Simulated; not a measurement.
**TiN2+ (quartet): geometry optimisation**

Where does this start of TiN2+ (quartet) end when it is relaxed?

Program: an electronic-structure code, Gaussian basis. Level of theory: UKS PBE0/def2-TZVP. These are calculated values, not measurements.

## Step 1: Starting geometry

3 atoms, charge 1, spin multiplicity 4.

Atoms are counted from 1 here; the program's logs count them from 0.

Bond lengths: Ti1–N2 1.812 Å, N2–N3 1.167 Å. Angles: Ti1–N2–N3 180.0°.

The start was built by rule and, where that kept it together, relaxed with GFN2-xTB. Sticks and bond lists go by distance. 

## Step 2: The run

in.yaml

```yaml
crystal:
  periodic: [false, false, false]
  atoms:
    - {symbol: Ti, position_ang: [0.000000, 0.000000, -1.597204]}
    - {symbol: N, position_ang: [0.000000, 0.000000, 0.214992]}
    - {symbol: N, position_ang: [0.000000, 0.000000, 1.382212]}
basis:
  gaussian: {orbitals: def2-TZVP}
total_charge: 1
magnetization: {spin_polarized: true, initial_magnetization: 3}
hamiltonian: {xc: pbe0}
relax: {f_tol: 0.004, max_steps: 80}
```

Launch:

```sh
> dft run in.yaml --threads 1 --pin off --events-out ev --progress --plain --max-ram 2176MiB
```

Log, shortened:

```text
Functional definition: PBE0
  name "PBE0"
  cite "Adamo & Barone, J. Chem. Phys. 110, 6158 (1999) doi:10.1063/1.478522"
  cite "Perdew, Burke & Ernzerhof, Phys. Rev. Lett. 77, 3865 (1996) doi:10.1103/PhysRevLett.77.3865"
  parent pbe
[...]
776 factors; their error is unknown
[...]
mean field -26078.72008802 eV, -958.3752864432 hartree, gradient 2.1e-5 eV, S^2 3.783563; 2 other end points of the search recorded, 0 dependent functions left out
[...]
reference -26078.72012524 eV, -958.3752878112 hartree; 19, 16 occupied and 88, 91 virtual orbitals, 776 factors
relax step   1: F+E_penalty+E_count = -26078.72008802 eV  Δ(F+E_penalty+E_count) = +0.000e0 eV  max|allowed force component| = 7.953e0 eV/Å  Δτ_max = 0.0000 Å  (139 SCF iters, accepted)
[...]
relax step   5: F+E_penalty+E_count = -26079.25499589 eV  Δ(F+E_penalty+E_count) = -2.075e-4 eV  max|allowed force component| = 1.930e-2 eV/Å  Δτ_max = 0.0027 Å  (67 SCF iters, accepted)
[...]
relax step   6: F+E_penalty+E_count = -26079.25499876 eV  Δ(F+E_penalty+E_count) = -2.872e-6 eV  max|allowed force component| = 2.749e-4 eV/Å  Δτ_max = 0.0005 Å  (52 SCF iters, accepted)
776 factors; their error is unknown
[...]
mean field -26079.25499876 eV, -958.3949440504 hartree, gradient 5.0e-6 eV, S^2 3.755783; 5 other end points of the search recorded, 0 dependent functions left out
[...]
reference -26079.25503602 eV, -958.3949454198 hartree; 19, 16 occupied and 88, 91 virtual orbitals, 776 factors
Total energy: -26079.25503602 eV, -958.3949454198 hartree
Atom 0 at     0.000000    -0.000000    -1.757429 Å, force     0.000000    -0.000000    -0.000059 eV/Å
Atom 1 at    -0.000000     0.000000     0.328686 Å, force    -0.000000     0.000000     0.000275 eV/Å
Atom 2 at     0.000000    -0.000000     1.428742 Å, force     0.000000    -0.000000    -0.000216 eV/Å
Dipole moment:     0.000000     0.000000    -1.098124 e Å
```

It took 94 s on 1 thread of Arm Neoverse V2, shared host; peak memory 0.3 GiB.

Energy and force along the way:

```tsv
step	energy from step 1 (eV)	largest force component (eV/Å)
1	0.0000	7.9535
2	-0.3369	3.6557
3	-0.5333	0.4970
4	-0.5347	0.2331
5	-0.5349	0.0193
6	-0.5349	0.0003
```

Bond lengths before and after, largest changes first:

```tsv
bond	before (Å)	after (Å)	change (Å)
Ti1–N2	1.812	2.086	+0.274
N2–N3	1.167	1.100	-0.067
```

Mulliken charges at the end point, from the report:

```tsv
atom	value (e)
Ti1	1.08
N2	-0.03
N3	-0.05
```

At the end: Bond lengths: Ti1–N2 2.086 Å, N2–N3 1.100 Å. Angles: Ti1–N2–N3 180.0°.

## Step 3: Results

```
                  quantity           value
                     steps               6
             energy gained        0.535 eV
shift from the start (rms)         0.117 Å
              total energy  -26079.2550 eV
                      ⟨S²⟩           3.756
```

The bonds of the start are those of the end. Ti1–N2 went from 1.812 to 2.086 Å. No vibrations were run, so this is a stationary point, not a proven minimum, and this spin need not be the ground state's.
